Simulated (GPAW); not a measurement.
Runs of GPAW 26.7.0 on Cd. All rows change the cell; the cell of one of them follows. The cell holds a slab with vacuum, 3 atoms: a = 2.979 Å, b = 2.979 Å, c = 20.618 Å, α = 90.00°, β = 90.00°, γ = 120.00°. 

| task | level | potentials or basis | cell | k mesh | cutoff (eV) | maxiter | dipole layer | optimizer | fmax | max steps | other keys | gap on the mesh (eV) | largest force (eV/Å) | work function (eV) |
| --- | --- | --- | --- | --- | --- | --- | --- | --- | --- | --- | --- | --- | --- | --- |
| single point | PBE | GPAW PAW data sets (gpaw-data 1.2.1), pw | the (0 0 1) slab of Cd, cut from the database cell, not relaxed | 10 × 10 × 1 | 450 | 150 | yes | - | - | - | - | none | 0.08 | (a) |
| relaxation of the atoms | PBEsol+D3(BJ) | PAW data sets generated in the run's folder for this functional, pw | atoms relaxed from: the (0 0 1) slab of Cd, cut from the database cell, not relaxed | 10 × 10 × 1 | 450 | 150 | no | FIRE | 0.05 eV/Å | 100 | - | none | - | 4.06 |
| stm | r2SCAN | GPAW PAW data sets (gpaw-data 1.2.1), pw | the (0 0 1) slab of Cd, cut from the database cell, not relaxed | 7 × 7 × 1 | 520 | 75 | yes | - | - | - | several, not listed | none | (b) | 4.05 |
| relaxation of the atoms | TPSS+D3(BJ) | GPAW PAW data sets (gpaw-data 1.2.1), pw | atoms relaxed from: the (0 0 1) slab of Cd, cut from the database cell, not relaxed | 10 × 10 × 1 | 450 | 150 | no | GPMin | 0.05 eV/Å | 40 | - | none | - | 3.90 |

Alike in all rows: no spin polarisation; smearing fermi-dirac 0.05 eV.

Q: Estimate the missing entries.

A: (a) 3.91; (b) 0.07.

Caveats: the cutoff is short for stress and forces, so pressures can be off by a GPa or more (some runs); there is no dipole correction (some runs); the real-space grid changes only in steps as the cell moves (some runs); the PAW data sets were made with another functional, which shifts forces and pressure a little (some runs).

A k mesh can miss the band edges, and the runs leave out spin-orbit coupling on Cd.

A gap of «none» marks a metal or a gap under the smearing width.

Timing: 4 timed runs behind this (inputs of 3 atoms) needed 27 s to 11 min of wall time each, on one thread of Arm Neoverse V1 or Intel Xeon 6975P-C (Granite Rapids). Among them: PBE single point, 27 s; PBEsol+D3(BJ) relaxation, 6.8 min; TPSS+D3(BJ) relaxation, 11 min. The times give a sense of scale, and aren't a controlled comparison. The hosts were shared, so the times are rough.
